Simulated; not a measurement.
# CH5MoNO3: a spread of methods and bases

Aim: run CH5MoNO3 under a spread of inputs, and see what each costs and gives.

The runs use an electronic-structure code, Gaussian basis; the settings change from run to run.

### 1 The molecule

The geometry comes from an earlier relaxation with PBE0-D4 in a triple-zeta def2 set; it is a stationary point, not always the lowest conformer. Mo takes a core potential in def2 sets; no spin-orbit term is included.

SMILES `C[N]=[Mo](=[O])([OH])[OH]`, 11 atoms, charge 0, spin multiplicity 1.

Atoms are counted from 1 here; the program's logs count them from 0.

Bond lengths: C1–N2 1.420 Å, C1–H7 1.095 Å, C1–H8 1.096 Å, C1–H9 1.095 Å, N2–Mo3 1.724 Å, Mo3–O4 1.681 Å, Mo3–O5 1.886 Å, Mo3–O6 1.886 Å, O5–H10 0.959 Å, O6–H11 0.959 Å. Angles: N2–C1–H7 110.0°, N2–C1–H8 111.5°, N2–C1–H9 110.0°, H7–C1–H8 108.8°, H7–C1–H9 107.6°, H8–C1–H9 108.8°, C1–N2–Mo3 150.2°, N2–Mo3–O4 107.8°, N2–Mo3–O5 108.5°, N2–Mo3–O6 108.6°, O4–Mo3–O5 110.4°, O4–Mo3–O6 110.4°, O5–Mo3–O6 111.0°, Mo3–O5–H10 122.7°, Mo3–O6–H11 122.7°.

### 2 wPBEh/ANO-RCC-VTZP

in.yaml reads:

```yaml
crystal:
  periodic: [false, false, false]
  atoms:
    - {symbol: C, position_ang: [-0.216334, -0.626216, 1.791746]}
    - {symbol: N, position_ang: [-0.201103, 0.007475, 0.520689]}
    - {symbol: Mo, position_ang: [0.361960, 0.083061, -1.107097]}
    - {symbol: O, position_ang: [1.407906, -1.210289, -1.350863]}
    - {symbol: O, position_ang: [1.270528, 1.717980, -1.352318]}
    - {symbol: O, position_ang: [-1.123462, -0.046224, -2.262692]}
    - {symbol: H, position_ang: [0.128351, 0.071002, 2.562451]}
    - {symbol: H, position_ang: [0.425840, -1.514212, 1.806516]}
    - {symbol: H, position_ang: [-1.237604, -0.925121, 2.049740]}
    - {symbol: H, position_ang: [1.278062, 2.411409, -0.690039]}
    - {symbol: H, position_ang: [-2.028844, -0.025865, -1.947434]}
basis:
  gaussian: {orbitals: ANO-RCC-VTZP}
hamiltonian: {xc: {name: wPBEh}}
```

On the command line:

```sh
> dft run in.yaml --threads 4 --pin off --events-out ev --progress --plain --max-ram 11315MiB
```

Output:

```text
Functional definition: wPBEh
  name "wPBEh"
  cite "Heyd, Scuseria & Ernzerhof, J. Chem. Phys. 118, 8207 (2003) doi:10.1063/1.1564060"
  cite "Krukau, Vydrov, Izmaylov & Scuseria, J. Chem. Phys. 125, 224106 (2006) doi:10.1063/1.2404663"
  cite "Heyd & Scuseria, J. Chem. Phys. 120, 7274 (2004) doi:10.1063/1.1668634"
  cite "Ernzerhof & Perdew, J. Chem. Phys. 109, 3313 (1998) doi:10.1063/1.476928"
  cite "Perdew, Burke & Ernzerhof, Phys. Rev. Lett. 77, 3865 (1996) doi:10.1103/PhysRevLett.77.3865"
  parent pbe
  parameter a = 0.25
  parameter omega = 0.11/bohr
  exchange = wpbe_x - a*pbe_x_sr(omega) + a*exact_x_sr(omega)
  correlation = pbe_c
2125 factors; their error is unknown
141 factors; integrals over basis functions are off by at most 6.8e-7 eV
mean field evaluation 1: about -118882.7979 eV, gradient 1.2e2 eV
mean field evaluation 2: about -118677.6196 eV, gradient 3.6e2 eV
mean field evaluation 4: about -118902.9398 eV, gradient 5.1e1 eV
mean field evaluation 8: about -118907.2765 eV, gradient 7.8e-1 eV
mean field evaluation 16: about -118907.5401 eV, gradient 4.2e-3 eV
mean field -118907.54012871 eV, -4369.7715013047 hartree, gradient 3.3e-5 eV, S^2 0.000000; 0 other end points of the search recorded, 0 dependent functions left out
reference -118907.54020784 eV, -4369.7715042125 hartree; 42, 42 occupied and 246, 246 virtual orbitals, 2125 factors
Total energy: -118907.54020784 eV, -4369.7715042125 hartree
Relativity: scalar
```

It took 14 s on 4 threads of Arm Neoverse V2, shared host; peak memory 1.1 GiB.

### 3 RPBE/def2-TZVP

Options: coordinates scaled by 1.12, the search for lower states set to full.

in.yaml reads:

```yaml
crystal:
  periodic: [false, false, false]
  atoms:
    - {symbol: C, position_ang: [-0.242294, -0.701362, 2.006756]}
    - {symbol: N, position_ang: [-0.225235, 0.008372, 0.583172]}
    - {symbol: Mo, position_ang: [0.405395, 0.093028, -1.239948]}
    - {symbol: O, position_ang: [1.576855, -1.355524, -1.512967]}
    - {symbol: O, position_ang: [1.422992, 1.924138, -1.514596]}
    - {symbol: O, position_ang: [-1.258278, -0.051771, -2.534215]}
    - {symbol: H, position_ang: [0.143754, 0.079522, 2.869945]}
    - {symbol: H, position_ang: [0.476941, -1.695917, 2.023298]}
    - {symbol: H, position_ang: [-1.386116, -1.036136, 2.295709]}
    - {symbol: H, position_ang: [1.431430, 2.700778, -0.772843]}
    - {symbol: H, position_ang: [-2.272306, -0.028968, -2.181126]}
basis:
  gaussian: {orbitals: def2-TZVP}
hamiltonian: {xc: {name: RPBE}}
scf: {lower_state_search: full}
output: {forces: true}
```

Same command.

Output (excerpt; [...] marks lines left out):

```text
Functional definition: RPBE
  name "RPBE"
  cite "Hammer, Hansen & Nørskov, Phys. Rev. B 59, 7413 (1999) doi:10.1103/PhysRevB.59.7413"
  cite "Perdew, Burke & Ernzerhof, Phys. Rev. Lett. 77, 3865 (1996) doi:10.1103/PhysRevLett.77.3865"
[...]
1316 factors; their error is unknown
[...]
mean field -10612.28414293 eV, -389.9942489881 hartree, gradient 2.2e-5 eV, S^2 0.000000; 5 other end points of the search recorded, 0 dependent functions left out
[...]
reference -10612.28422207 eV, -389.9942518965 hartree; 28, 28 occupied and 197, 197 virtual orbitals, 1316 factors
Total energy: -10612.28422207 eV, -389.9942518965 hartree
Atom 0 at    -0.242294    -0.701362     2.006756 Å, force     0.141767    -0.171372    -0.037661 eV/Å
Atom 1 at    -0.225235     0.008372     0.583172 Å, force     1.387613    -0.863475    -1.969883 eV/Å
Atom 2 at     0.405395     0.093028    -1.239948 Å, force     0.822159    -2.401878     2.497116 eV/Å
Atom 3 at     1.576855    -1.355524    -1.512967 Å, force    -3.624598     4.550636     0.711255 eV/Å
Atom 4 at     1.422992     1.924138    -1.514596 Å, force    -1.239207    -0.092150     2.414234 eV/Å
Atom 5 at    -1.258278    -0.051771    -2.534215 Å, force    -0.778211     0.246562     2.590507 eV/Å
Atom 6 at     0.143754     0.079522     2.869945 Å, force    -0.865196    -1.670867    -2.164765 eV/Å
Atom 7 at     0.476941    -1.695917     2.023298 Å, force    -1.641606     2.334485    -0.162515 eV/Å
Atom 8 at    -1.386116    -1.036136     2.295709 Å, force     2.597914     0.854676    -0.865679 eV/Å
Atom 9 at     1.431430     2.700778    -0.772843 Å, force    -0.235779    -2.746492    -2.203947 eV/Å
Atom 10 at    -2.272306    -0.028968    -2.181126 Å, force     3.435145    -0.040124    -0.808662 eV/Å
Dipole moment:    -0.523340     0.277773     0.838833 e Å
```

It took 9.5 s on 4 threads of Arm Neoverse V2, shared host.

Largest force 5.861 eV/Å, dipole 4.93 D.

### 4 B3LYP/cc-pVTZ-DK

This run has atoms shaken by 0.15 Å, finite nuclei, a point charge of 0.50 e beside it.

in.yaml reads:

```yaml
crystal:
  periodic: [false, false, false]
  atoms:
    - {symbol: C, position_ang: [-0.355415, -0.673419, 1.892794]}
    - {symbol: N, position_ang: [-0.413695, 0.108223, 0.816375]}
    - {symbol: Mo, position_ang: [0.602891, -0.000992, -0.905638]}
    - {symbol: O, position_ang: [1.414309, -1.479202, -1.427195]}
    - {symbol: O, position_ang: [1.308463, 1.996638, -1.345446]}
    - {symbol: O, position_ang: [-1.118810, -0.102428, -2.325184]}
    - {symbol: H, position_ang: [-0.093985, 0.030400, 2.438825]}
    - {symbol: H, position_ang: [0.482722, -1.498920, 2.025723]}
    - {symbol: H, position_ang: [-1.282091, -0.755915, 2.117501]}
    - {symbol: H, position_ang: [1.070800, 2.444227, -0.700051]}
    - {symbol: H, position_ang: [-1.971310, 0.026339, -2.093292]}
basis:
  gaussian: {orbitals: cc-pVTZ-DK, nuclear_model: gaussian, point_charges: [{charge: 0.50, position_ang: [5.575, 0.087, 0.446]}]}
hamiltonian: {xc: {name: B3LYP}}
output: {forces: true}
```

Launched as before.

Output (excerpt; [...] marks lines left out):

```text
Functional definition: B3LYP
  name "B3LYP"
  cite "Stephens, Devlin, Chabalowski & Frisch, J. Phys. Chem. 98, 11623 (1994) doi:10.1021/j100096a001"
  cite "Becke, Phys. Rev. A 38, 3098 (1988) doi:10.1103/PhysRevA.38.3098"
  cite "Lee, Yang & Parr, Phys. Rev. B 37, 785 (1988) doi:10.1103/PhysRevB.37.785"
  cite "Vosko, Wilk & Nusair, Can. J. Phys. 58, 1200 (1980) doi:10.1139/p80-159"
[...]
1809 factors; their error is unknown
[...]
mean field -118919.21302609 eV, -4370.2004723712 hartree, gradient 1.8e-5 eV, S^2 0.000000; 0 other end points of the search recorded, 0 dependent functions left out
[...]
reference -118919.21337965 eV, -4370.2004853641 hartree; 42, 42 occupied and 255, 255 virtual orbitals, 1809 factors
Total energy: -118919.21337965 eV, -4370.2004853641 hartree
Relativity: scalar
Atom 0 at    -0.355415    -0.673419     1.892794 Å, force     4.675464    -6.328092    -3.180465 eV/Å
Atom 1 at    -0.413695     0.108223     0.816375 Å, force     4.321068     0.898717    -9.254809 eV/Å
Atom 2 at     0.602891    -0.000992    -0.905638 Å, force    -4.776347     0.391927    -1.988636 eV/Å
Atom 3 at     1.414309    -1.479202    -1.427195 Å, force    -1.224270     3.603503     2.281951 eV/Å
Atom 4 at     1.308463     1.996638    -1.345446 Å, force     2.904308   -10.402574    -8.497806 eV/Å
Atom 5 at    -1.118810    -0.102428    -2.325184 Å, force     7.552066    -0.609473     0.754119 eV/Å
Atom 6 at    -0.093985     0.030400     2.438825 Å, force     2.829635     5.974703     6.774296 eV/Å
Atom 7 at     0.482722    -1.498920     2.025723 Å, force    -2.151079     0.898612    -0.511189 eV/Å
Atom 8 at    -1.282091    -0.755915     2.117501 Å, force    -6.268995    -2.366136     2.340695 eV/Å
Atom 9 at     1.070800     2.444227    -0.700051 Å, force    -3.626799     7.133250     9.575326 eV/Å
Atom 10 at    -1.971310     0.026339    -2.093292 Å, force    -4.251935     0.805920     1.750366 eV/Å
Dipole moment:    -0.392818     0.056932     1.061647 e Å
```

It took 13 s on 4 threads of Arm Neoverse V2, shared host; peak memory 1.2 GiB.

Largest force 13.743 eV/Å, dipole 5.44 D.

### 5 r2SCAN/def2-mTZVP

This run has a grid of angular degree 11.

in.yaml reads:

```yaml
crystal:
  periodic: [false, false, false]
  atoms:
    - {symbol: C, position_ang: [-0.216334, -0.626216, 1.791746]}
    - {symbol: N, position_ang: [-0.201103, 0.007475, 0.520689]}
    - {symbol: Mo, position_ang: [0.361960, 0.083061, -1.107097]}
    - {symbol: O, position_ang: [1.407906, -1.210289, -1.350863]}
    - {symbol: O, position_ang: [1.270528, 1.717980, -1.352318]}
    - {symbol: O, position_ang: [-1.123462, -0.046224, -2.262692]}
    - {symbol: H, position_ang: [0.128351, 0.071002, 2.562451]}
    - {symbol: H, position_ang: [0.425840, -1.514212, 1.806516]}
    - {symbol: H, position_ang: [-1.237604, -0.925121, 2.049740]}
    - {symbol: H, position_ang: [1.278062, 2.411409, -0.690039]}
    - {symbol: H, position_ang: [-2.028844, -0.025865, -1.947434]}
basis:
  gaussian: {orbitals: def2-mTZVP, final_grid: {core_spheres: 5, valence_spheres: 4, degree: 11}}
hamiltonian: {xc: {name: r2SCAN}}
output: {forces: true}
```

Same command.

Output (excerpt; [...] marks lines left out):

```text
Functional definition: r2SCAN
  name "r2SCAN"
  cite "Furness, Kaplan, Ning, Perdew & Sun, J. Phys. Chem. Lett. 11, 8208 (2020) doi:10.1021/acs.jpclett.0c02405"
  cite "Furness, Kaplan, Ning, Perdew & Sun, J. Phys. Chem. Lett. 11, 9248 (2020) doi:10.1021/acs.jpclett.0c03077"
  parent r2scan
[...]
1293 factors; their error is unknown
[...]
mean field -10609.13915691 eV, -389.8786728835 hartree, gradient 2.3e-5 eV, S^2 0.000000; 0 other end points of the search recorded, 0 dependent functions left out
[...]
reference -10609.13918038 eV, -389.8786737461 hartree; 28, 28 occupied and 130, 130 virtual orbitals, 1293 factors
Total energy: -10609.13918038 eV, -389.8786737461 hartree
Atom 0 at    -0.216334    -0.626216     1.791746 Å, force    -0.028297    -0.053557     0.175937 eV/Å
Atom 1 at    -0.201103     0.007475     0.520689 Å, force    -0.412363     0.143412     0.810174 eV/Å
Atom 2 at     0.361960     0.083061    -1.107097 Å, force    -0.279037     0.412577    -0.065322 eV/Å
Atom 3 at     1.407906    -1.210289    -1.350863 Å, force     0.732582    -0.896189    -0.186008 eV/Å
Atom 4 at     1.270528     1.717980    -1.352318 Å, force     0.354686     0.320780    -0.718802 eV/Å
Atom 5 at    -1.123462    -0.046224    -2.262692 Å, force    -0.020558     0.040374    -0.861349 eV/Å
Atom 6 at     0.128351     0.071002     2.562451 Å, force     0.012304    -0.028010     0.040336 eV/Å
Atom 7 at     0.425840    -1.514212     1.806516 Å, force     0.028101    -0.037107    -0.013252 eV/Å
Atom 8 at    -1.237604    -0.925121     2.049740 Å, force     0.004147    -0.030173     0.038767 eV/Å
Atom 9 at     1.278062     2.411409    -0.690039 Å, force    -0.020648     0.193052     0.456676 eV/Å
Atom 10 at    -2.028844    -0.025865    -1.947434 Å, force    -0.370917    -0.065159     0.322843 eV/Å
Dipole moment:    -0.483383     0.300699     0.689360 e Å
```

It took 2 s on 4 threads of Arm Neoverse V2, shared host.

Largest force 1.172 eV/Å, dipole 4.29 D.

[end of part 1 of 2]
